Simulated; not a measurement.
# SrTiO3: symmetry broken, then relaxed and further scans, part 3 of 3

This session takes SrTiO3 and sets out to relax the cell, disturb the structure and relax it again and break the symmetry and see whether a relaxation comes back.

DFT r2SCAN+U, scalar-relativistic, plane waves, PAW. The steps go on from the part before.

### Step 8. The disturbed cell, one point

input.yaml

```yaml
crystal:
  lattice:
    - [-2.7634523506, 2.7634523506, 3.9308763576]
    - [2.7634523506, -2.7634523506, 3.9308763576]
    - [2.7634523506, 2.7634523506, -3.9308763576]
  atoms:
    - { symbol: Sr, position: [0.7554356803, 0.253995217, 0.5032385814] }
    - { symbol: Sr, position: [0.2579902152, 0.7537588001, 0.5097388836] }
    - { symbol: Ti, position: [-0.0036276285, -0.0045842345, -0.0025214697] }
    - { symbol: Ti, position: [0.5004301218, 0.4988742208, -0.0085484434] }
    - { symbol: O, position: [0.252016057, 0.2517773283, 0.0005908636] }
    - { symbol: O, position: [0.746235956, 0.74730629, -0.0106265745] }
    - { symbol: O, position: [0.724212071, 0.2302889709, 0.9530036293] }
    - { symbol: O, position: [0.2250025459, 0.2751345064, 0.5028828] }
    - { symbol: O, position: [0.2697071987, 0.7717817042, 0.0460482155] }
    - { symbol: O, position: [0.7725977826, 0.7216671967, 0.5061935142] }
basis:
  ecutwfc: 500
kpoints:
  mp_grid: { grid: [6, 6, 6] }
hamiltonian:
  xc: r2scan
  hubbard: { sites: [{ species: Ti, l: d, u_eff: 4.0 }] }
scf:
  occupations: { method: gaussian, width: 0.05 }
output:
  forces: true
  stress: true
  eigenvalues: true
  write_density: true
  write_potential: true
  elf: true
  volumetric_format: npy
```

On the command line:

```bash
> dft run input.yaml --threads 2 --pin off --max-ram 5120MiB --backend cpu --events-out ev --progress --plain --runs-dir out
```

Standard output:

```text
Warning: RAYON_NUM_THREADS=2 ignored (pool sized by the plan → 2); use --threads N
Sr: projections on atomic orbitals take those of the free atom [Ar 3d10] 4s2 4p6 5s2, of charge +0.00 (hamiltonian.pseudopotentials.projection_atoms); the dataset's partial waves leave at most 2.8e-6 of an orbital's norm unspanned inside its sphere
Ti: projections on atomic orbitals take those of the free atom [Ne] 3s2 3p6 3d2 4s2, of charge +0.00 (hamiltonian.pseudopotentials.projection_atoms); the dataset's partial waves leave at most 4.1e-7 of an orbital's norm unspanned inside its sphere
O: projections on atomic orbitals take those of the free atom [He] 2s2 2p4, of charge +0.00 (hamiltonian.pseudopotentials.projection_atoms); the dataset's partial waves leave at most 1.9e-8 of an orbital's norm unspanned inside its sphere
Engine: dft, x86_64-unknown-linux-gnu
Pseudopotentials: kind: paw
Pseudopotential: Sr, paw, valence charge 10, recommended cutoff 500 eV (meta_gga), Sr.paw
Pseudopotential: Ti, paw, valence charge 12, recommended cutoff 500 eV (meta_gga), Ti.paw
Pseudopotential: O, paw, valence charge 6, recommended cutoff 500 eV (meta_gga), O.paw
Functional definition: r2SCAN
  parameter k0 = 0.174
  parameter k1 = 0.065
  parameter a1 = 4.9479
  exchange = r2scan_x(k0 = k0, k1 = k1, a1 = a1)
  correlation = r2scan_c
Crystal: 10 atoms, lattice volume = 120.075 Å³
Basis set: ecut = 500 eV, 3095 PW (Γ), exchange–correlation on 180×180×180 points (64 copies of the dense FFT grid, shifted against one another)
Bands: 50, of which v1, the nominal top of the filled ones, is band 40 counted from 1 (39 counted from 0)
Symmetry: 1 space group operations
Space group: P1 (ITA 1), of the structure as read, at distance tolerance 4.9e-5 Å
k-points: 112 of 216 (time reversal used)
Non-local potential: Sr, projectors of the file, l = 0: 3, l = 1: 2, l = 2: 2
Non-local potential: Ti, projectors of the file, l = 0: 3, l = 1: 2, l = 2: 3, l = 3: 1
Non-local potential: O, projectors of the file, l = 0: 2, l = 1: 2, l = 2: 1
PAW form: soft (Blöchl's): semilocal exchange-correlation on the pseudo side does not see the compensation charge
PAW frozen core: Sr, regenerated for the run's functional (the file was generated under x = pbe(κ = 0.804, μ = 0.2195149727645171), c = pbe(β = 0.06672455060314922))
PAW frozen core: Ti, regenerated for the run's functional (the file was generated under x = pbe(κ = 0.804, μ = 0.2195149727645171), c = pbe(β = 0.06672455060314922))
PAW frozen core: O, regenerated for the run's functional (the file was generated under x = pbe(κ = 0.804, μ = 0.2195149727645171), c = pbe(β = 0.06672455060314922))
PAW one-centre angular grid: Sr, 302 points (default); XC on 160 Gauss nodes
PAW one-centre angular grid: Ti, 590 points (default); XC on 160 Gauss nodes
PAW one-centre angular grid: O, 302 points (default); XC on 160 Gauss nodes
Initial density: superposition of atomic densities (chi_scale 0.1, normalization cell, long waves of neutral atoms under a Hubbard term (reshape's long-wave potential 0.00 eV rms, cloud 2.61 Å wide))
Initial wavefunctions: pseudopotential atomic-orbital guess
Functional: x = r2scan, c = r2scan; τ floored in thin density (d = 2e-4 eV/Å³)
SCF iter   1: F=—  HF=-15542.979334 eV  |F-HF|=—  |Δ(HF+E_count)|=         —  Δρ=7.19e-2  dr2=7.59e0  dr2_τ=9.39e-1  ethr=3.10e-3  ⟨swp⟩=9.8  Hψ=28573  notcnv=0  defer=8
preconditioner: auto → Resta (q_TF=auto, 2.550 Å⁻¹)  ε∞=4.3  [insulator: Δε(μ)=4.137 eV  Ē_g=14.432 eV  σ=0.050 eV  W_gap=1.00  n_scr=26 (ndim 8)  ℏωp=26.2 eV  f_vac=0.000  D(μ)=0.00/eV (n_scr^D=0)  ε∞_Penn≈4.3]
SCF iter   2: F=—  HF=-15542.506242 eV  |F-HF|=—  |Δ(HF+E_count)|=   4.73e-1  Δρ=3.67e-2  dr2=1.05e0  dr2_τ=2.19e-1  ethr=3.10e-3  ⟨swp⟩=3.7  Hψ=12785  notcnv=0  defer=309
SCF iter   3: F=—  HF=-15542.576475 eV  |F-HF|=—  |Δ(HF+E_count)|=   7.02e-2  Δρ=1.55e-2  dr2=2.54e-1  dr2_τ=2.36e-2  ethr=1.31e-3  ⟨swp⟩=2.2  Hψ=8307  notcnv=0  defer=309
SCF iter   4: F=—  HF=-15542.616442 eV  |F-HF|=—  |Δ(HF+E_count)|=   4.00e-2  Δρ=5.28e-3  dr2=2.23e-2  dr2_τ=3.76e-3  ethr=3.17e-4  ⟨swp⟩=2.6  Hψ=9918  notcnv=0  defer=309
SCF iter   5: F=—  HF=-15542.619366 eV  |F-HF|=—  |Δ(HF+E_count)|=   2.92e-3  Δρ=1.54e-3  dr2=2.52e-3  dr2_τ=2.46e-4  ethr=2.79e-5  ⟨swp⟩=3.1  Hψ=9036  notcnv=0  defer=254
SCF iter   6: F=—  HF=-15542.619449 eV  |F-HF|=—  |Δ(HF+E_count)|=   8.34e-5  Δρ=3.61e-4  dr2=1.22e-4  dr2_τ=1.79e-5  ethr=3.15e-6  ⟨swp⟩=2.0  Hψ=8273  notcnv=0  defer=254
SCF iter   7: F=—  HF=-15542.619462 eV  |F-HF|=—  |Δ(HF+E_count)|=   1.26e-5  Δρ=1.73e-4  dr2=3.17e-5  dr2_τ=4.69e-6  ethr=1.52e-7  ⟨swp⟩=2.1  Hψ=8791  notcnv=0  defer=251
SCF iter   8: F=—  HF=-15542.619621 eV  |F-HF|=—  |Δ(HF+E_count)|=   1.60e-4  Δρ=3.39e-5  dr2=1.12e-6  dr2_τ=9.44e-8  ethr=3.97e-8  ⟨swp⟩=2.1  Hψ=8324  notcnv=0  defer=248
SCF iter   9: F=—  HF=-15542.619622 eV  |F-HF|=—  |Δ(HF+E_count)|=   7.56e-7  Δρ=1.16e-5  dr2=1.73e-7  dr2_τ=1.60e-8  ethr=1.40e-9  ⟨swp⟩=2.0  Hψ=8949  notcnv=0  defer=248
SCF iter  10: F=-15542.619622 eV  HF=-15542.619622 eV  |F-HF|=5.38e-10  |Δ(HF+E_count)|=   4.98e-9  Δρ=2.73e-6  dr2=7.41e-9  dr2_τ=1.55e-9  ethr=1.25e-10  ⟨swp⟩=21.2  Hψ=45354  notcnv=0
SCF 1 converged in 10 iterations: F = -15542.619622 eV  dr2 = 7.41e-9
SCF converged after 10 iterations
Free energy (F): -15542.619622 eV
Harris-Foulkes:  -15542.619622 eV  (|F-HF|=5.38e-10)
Internal energy: -15542.619622 eV  (E = F + TS)
E sigma→0 (E₀):  -15542.619622 eV
Fermi energy:    11.075315 eV
--- Per-component energies (eV) ---
  E_band       = -496.788024
  E_kinetic    = 2102.287023
  E_local      = -4760.779470  (includes V_loc(G=0)·N_el)
  E_nonlocal   = 686.066414
  E_hartree    = 1657.278492
  E_xc         = -963.770755
  E_vxc        = -1269.242480  (∫ρ·V_xc dr)
  E_hubbard    = 6.525177  (on-site DFT+U / exact-exchange correction)
  E_vhub       = 4.566472  (the Hubbard potential's part of the band-sum identity)
  E_paw        = -8496.995069  (= ΣΔE_a)
  E_vpaw       = -652.408238  (= ΣTr[D̂ρ^β])
  E_aug_tail   = 0.006805  (compensation charges beyond the density's cutoff)
  E_vtau       = 78.157555  (kinetic-family band-sum trace: ∫τ·v_τ [+ j·A + Jᵃ·Aᵃ] dr)
  E_ewald      = -5772.247605
  E_core_change = -0.990633  (= ΣΔE_core)
  E_smearing   = -0.000000  (= −TS)
  E_closure    = 0.000000  (closes the sum)
  Σ components = -15542.619622   (vs F -15542.619622, Δ=0.00e0)
--- Forces (eV/Å), atoms counted from 1 ---
  atom   1  Sr     0.00076145    -0.08157038    -0.09217762
  atom   2  Sr    -0.13720956    -0.22192742    -0.00056436
  atom   3  Ti    -0.23523402    -0.00034376     0.90108237
  atom   4  Ti     0.42613162     0.31367601    -0.86413899
  atom   5  O     -0.03573141    -0.04828568    -0.27560020
  atom   6  O      0.37439914     0.15875728    -0.39994561
  atom   7  O     -0.20176583     0.23169992     0.06653013
  atom   8  O     -0.14185849    -0.15826369     0.01735854
  atom   9  O      0.06727851     0.17962010     0.19266083
  atom  10  O     -0.11676275    -0.37335985     0.45479675
  max |Σ_I F_I| component: 8.66e-6 eV/Å
--- Stress (GPa, compression-positive) ---
        0.233764       0.022182       0.041379
        0.022181       0.333772      -0.042251
        0.041379      -0.042251       0.465423
  P = ⅓ Tr σ = 0.3443 GPa (3.443 kbar)
--- Band table (eV; the first three rows and the last of 112) ---
  k-point 0: bands = ["-50.1468", "-50.1411", "-25.3234", "-25.3220", "-25.3196", "-25.2653", "-25.2632", "-25.2599", "-24.0068", "-23.9385", "-8.7699", "-7.8300", "-7.8027", "-7.4841", "-7.4646", "-7.3322", "-5.6451", "-5.6404", "-5.4912", "-5.3841", "-5.3643", "-5.3505", "4.8274", "5.4156", "5.4183", "6.1235", "6.1377", "6.1423", "6.7088", "6.7134", "6.7278", "8.4209", "8.4650", "8.4781", "9.1980", "9.2107", "9.2485", "9.4626", "9.6450", "9.6607", "12.4900", "12.5005", "12.5177", "13.9099", "14.0097", "14.5947", "14.6038", "14.6958", "15.7034", "16.0600"]
  k-point 1: bands = ["-50.1465", "-50.1412", "-25.3237", "-25.3203", "-25.3068", "-25.2808", "-25.2645", "-25.2592", "-23.9991", "-23.9393", "-8.7653", "-7.8544", "-7.8192", "-7.6260", "-7.5361", "-7.4119", "-5.5642", "-5.4965", "-5.3859", "-5.3504", "-5.3366", "-5.2312", "4.9441", "5.4101", "5.7979", "5.9178", "6.2223", "6.2799", "6.4039", "6.7065", "6.7297", "8.1496", "8.2151", "8.2395", "8.5207", "9.0677", "9.1145", "9.2570", "9.3449", "9.6491", "12.5161", "12.9174", "12.9476", "13.9624", "14.4111", "14.4305", "14.5639", "14.7884", "16.1480", "16.4956"]
  k-point 2: bands = ["-50.1458", "-50.1411", "-25.3255", "-25.3219", "-25.3172", "-25.2745", "-25.2628", "-25.2580", "-23.9848", "-23.9405", "-8.8209", "-7.9848", "-7.8918", "-7.7984", "-7.5622", "-7.5017", "-5.3972", "-5.3477", "-5.3206", "-5.2315", "-5.1231", "-5.0008", "4.9655", "5.3993", "5.4790", "5.5692", "6.6079", "6.6757", "6.7095", "6.7132", "7.0601", "7.5739", "7.6762", "7.7639", "7.8412", "8.5920", "8.6916", "8.8915", "8.9353", "9.6165", "12.5695", "13.6657", "13.6914", "13.9106", "14.1636", "14.2802", "14.4831", "15.7918", "15.8963", "17.1345"]
  k-point 111: bands = ["-50.1454", "-50.1408", "-25.3363", "-25.3251", "-25.3222", "-25.2635", "-25.2591", "-25.2560", "-23.9786", "-23.9409", "-8.8895", "-8.1555", "-7.8433", "-7.8098", "-7.6381", "-7.3986", "-5.3574", "-5.3489", "-5.2834", "-5.1191", "-5.1042", "-4.8422", "5.0062", "5.1934", "5.2529", "5.4061", "6.6944", "6.7082", "6.9781", "7.0089", "7.2064", "7.3965", "7.4676", "7.7586", "7.8181", "8.2013", "8.2096", "8.8825", "8.9045", "9.5324", "12.6369", "13.9065", "13.9504", "13.9647", "14.1354", "14.1534", "14.5500", "15.0033", "16.2848", "17.4619"]
Occupation matrices written to <dir>
```

It took 2.3 min on 2 threads of Intel Xeon Platinum 8259CL at 2.50GHz (Skylake/Cascade Lake), shared host.

The SCF converged, but the job hit its time limit in the analysis after it, so its record is incomplete and it isn't used below.

### Step 9. Outcome

The summary covers parts 1 to 3. Changes of volume or cell count from the first structure of part 1.

| quantity | value |
| --- | --- |
| relaxed cell (conventional) | a = 5.527 Å, b = 5.527 Å, c = 7.862 Å, α = 90.00°, β = 90.00°, γ = 90.00° |
| space group (0.01 Å) | I4/mcm (No. 140) |
| volume | 12.01 Å³/atom |
| all atoms moved at random, sigma 0.15 A a component | converged, pressure 15.2 GPa, gap on the mesh 1.70 eV |
| all atoms moved at random, sigma 0.02 A a component | timeout |

In words: The relaxed volume is 1.4 % larger than at the start. Test of stability by relaxation, step 7: this part did not finish, so it gives no result.
